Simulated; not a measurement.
**GaC₂ (doublet): relaxing a cheap start**

Aim: relax a generated start of GaC₂ (doublet) and see which bonds hold.

Computed with an electronic-structure code, Gaussian basis. Level: UKS PBE0/def2-TZVP.

## 1. The starting structure

3 atoms, charge 0, spin multiplicity 2.

Atoms are counted from 1 here; the program's logs count them from 0.

Bond lengths: C1–C3 1.215 Å, Ga2–C3 2.041 Å. Angles: C1–C3–Ga2 180.0°.

Coordinates:

```tsv
atom	x (Å)	y (Å)	z (Å)
C1	0.0000	0.0000	-1.4903
Ga2	0.0000	0.0000	1.7659
C3	0.0000	0.0000	-0.2756
```

The start was built by rule and, where that kept it together, relaxed with GFN2-xTB. Sticks and bond lists go by distance. No spin-orbit coupling is included. 

## 2. Relaxation

File in.yaml:

```yaml
crystal:
  periodic: [false, false, false]
  atoms:
    - {symbol: C, position_ang: [0.000000, 0.000000, -1.490340]}
    - {symbol: Ga, position_ang: [0.000000, 0.000000, 1.765918]}
    - {symbol: C, position_ang: [0.000000, 0.000000, -0.275578]}
basis:
  gaussian: {orbitals: def2-TZVP}
magnetization: {spin_polarized: true, initial_magnetization: 1}
hamiltonian: {xc: pbe0}
relax: {f_tol: 0.004, max_steps: 80}
```

Launch:

```console
$ dft run in.yaml --threads 1 --pin off --events-out ev --progress --plain --max-ram 2176MiB
```

The program printed:

```text
Functional definition: PBE0
  name "PBE0"
  cite "Adamo & Barone, J. Chem. Phys. 110, 6158 (1999) doi:10.1063/1.478522"
  cite "Perdew, Burke & Ernzerhof, Phys. Rev. Lett. 77, 3865 (1996) doi:10.1103/PhysRevLett.77.3865"
  parent pbe
  parameter a = 0.25
  parameter kappa = 0.804
  parameter beta = 0.06672455060314922
  exchange = (1 - a)*pbe_x(kappa = kappa, mu = beta*pi^2/3) + a*exact_x
  correlation = pbe_c(beta = beta)
773 factors; their error is unknown
mean field evaluation 1: about -54423.6731 eV, gradient 4.5e1 eV
mean field evaluation 2: about -54242.1928 eV, gradient 1.2e2 eV
mean field evaluation 4: about -54428.5569 eV, gradient 3.6e1 eV
mean field evaluation 8: about -54437.6751 eV, gradient 2.0e0 eV
mean field evaluation 16: about -54437.9163 eV, gradient 1.2e-3 eV
mean field -54437.91633177 eV, -2000.5565258477 hartree, gradient 1.8e-5 eV, S^2 0.772154; 1 other end points of the search recorded, 0 dependent functions left out
the calculation of the forces begins
reference -54437.91635363 eV, -2000.5565266508 hartree; 22, 21 occupied and 88, 89 virtual orbitals, 773 factors
relax step   1: F+E_penalty+E_count = -54437.91633177 eV  Δ(F+E_penalty+E_count) = +0.000e0 eV  max|allowed force component| = 2.330e0 eV/Å  Δτ_max = 0.0000 Å  (59 SCF iters, accepted)
these checks for a lower state are left out or cut short: starts, cluster_reference, orbital_swaps, neighbouring_geometries, increment
773 factors; their error is unknown
mean field evaluation 32: about -54437.7382 eV, gradient 2.7e0 eV
mean field -54437.95004881 eV, -2000.5577649258 hartree, gradient 2.1e-5 eV, S^2 0.771790; 0 other end points of the search recorded, 0 dependent functions left out
the calculation of the forces begins
reference -54437.95007062 eV, -2000.5577657275 hartree; 22, 21 occupied and 88, 89 virtual orbitals, 773 factors
relax step   2: F+E_penalty+E_count = -54437.95004881 eV  Δ(F+E_penalty+E_count) = -3.372e-2 eV  max|allowed force component| = 6.231e-1 eV/Å  Δτ_max = 0.0177 Å  (49 SCF iters, accepted)
these checks for a lower state are left out or cut short: starts, cluster_reference, orbital_swaps, neighbouring_geometries, increment
773 factors; their error is unknown
mean field -54437.95758914 eV, -2000.5580420279 hartree, gradient 2.1e-5 eV, S^2 0.769839; 0 other end points of the search recorded, 0 dependent functions left out
the calculation of the forces begins
reference -54437.95761088 eV, -2000.5580428268 hartree; 22, 21 occupied and 88, 89 virtual orbitals, 773 factors
relax step   3: F+E_penalty+E_count = -54437.95758914 eV  Δ(F+E_penalty+E_count) = -7.540e-3 eV  max|allowed force component| = 9.830e-2 eV/Å  Δτ_max = 0.0272 Å  (49 SCF iters, accepted)
these checks for a lower state are left out or cut short: starts, cluster_reference, orbital_swaps, neighbouring_geometries, increment
773 factors; their error is unknown
mean field -54437.95769599 eV, -2000.5580459545 hartree, gradient 2.1e-5 eV, S^2 0.770040; 0 other end points of the search recorded, 0 dependent functions left out
the calculation of the forces begins
reference -54437.95771774 eV, -2000.5580467538 hartree; 22, 21 occupied and 88, 89 virtual orbitals, 773 factors
relax step   4: F+E_penalty+E_count = -54437.95769599 eV  Δ(F+E_penalty+E_count) = -1.068e-4 eV  max|allowed force component| = 4.884e-3 eV/Å  Δτ_max = 0.0025 Å  (51 SCF iters, accepted)
these checks for a lower state are left out or cut short: starts, cluster_reference, orbital_swaps, neighbouring_geometries, increment
773 factors; their error is unknown
mean field -54437.95769613 eV, -2000.5580459599 hartree, gradient 2.3e-5 eV, S^2 0.770040; 0 other end points of the search recorded, 0 dependent functions left out
the calculation of the forces begins
reference -54437.95771788 eV, -2000.5580467591 hartree; 22, 21 occupied and 88, 89 virtual orbitals, 773 factors
relax step   5: F+E_penalty+E_count = -54437.95769613 eV  Δ(F+E_penalty+E_count) = -1.452e-7 eV  max|allowed force component| = 1.062e-4 eV/Å  Δτ_max = 0.0000 Å  (32 SCF iters, accepted)
773 factors; their error is unknown
mean field evaluation 64: about -54254.9624 eV, gradient 1.2e2 eV
mean field evaluation 96: about -54437.9577 eV, gradient 2.3e-5 eV
mean field -54437.95769613 eV, -2000.5580459599 hartree, gradient 2.3e-5 eV, S^2 0.770040; 4 other end points of the search recorded, 0 dependent functions left out
the calculation of the forces begins
reference -54437.95771788 eV, -2000.5580467591 hartree; 22, 21 occupied and 88, 89 virtual orbitals, 773 factors
Total energy: -54437.95771788 eV, -2000.5580467591 hartree
Atom 0 at     0.000000    -0.000000    -1.480034 Å, force     0.000000     0.000000     0.000081 eV/Å
Atom 1 at     0.000000    -0.000000     1.723463 Å, force     0.000000     0.000000     0.000025 eV/Å
Atom 2 at    -0.000000     0.000000    -0.243429 Å, force    -0.000000    -0.000000    -0.000106 eV/Å
Dipole moment:     0.000000    -0.000000     0.582286 e Å
```

Wall time 16 s (1 thread of Intel Xeon 6975P-C, shared host); peak memory 0.25 GiB.

Step by step:

```tsv
step	energy from step 1 (eV)	largest force component (eV/Å)
1	0.0000	2.3299
2	-0.0337	0.6231
3	-0.0413	0.0983
4	-0.0414	0.0049
5	-0.0414	0.0001
```

Distances of close pairs at the start and the end, largest changes first:

```tsv
bond	before (Å)	after (Å)	change (Å)
Ga2–C3	2.041	1.967	-0.075
C1–C3	1.215	1.237	+0.022
```

Mulliken charges at the end point, from the report:

```tsv
atom	value (e)
C1	-0.08
Ga2	0.33
C3	-0.24
```

At the end: Bond lengths: C1–C3 1.237 Å, Ga2–C3 1.967 Å. Angles: C1–C3–Ga2 180.0°.

## 3. Summary of results

```
                  quantity           value
                     steps               5
             energy gained        0.041 eV
shift from the start (rms)         0.031 Å
              total energy  -54437.9577 eV
             dipole moment          2.80 D
                      ⟨S²⟩           0.770
```

In words: The bonds of the start are those of the end. Ga2–C3 went from 2.041 to 1.967 Å. No vibrations were run, so this is a stationary point, not a proven minimum, and this spin need not be the ground state's.
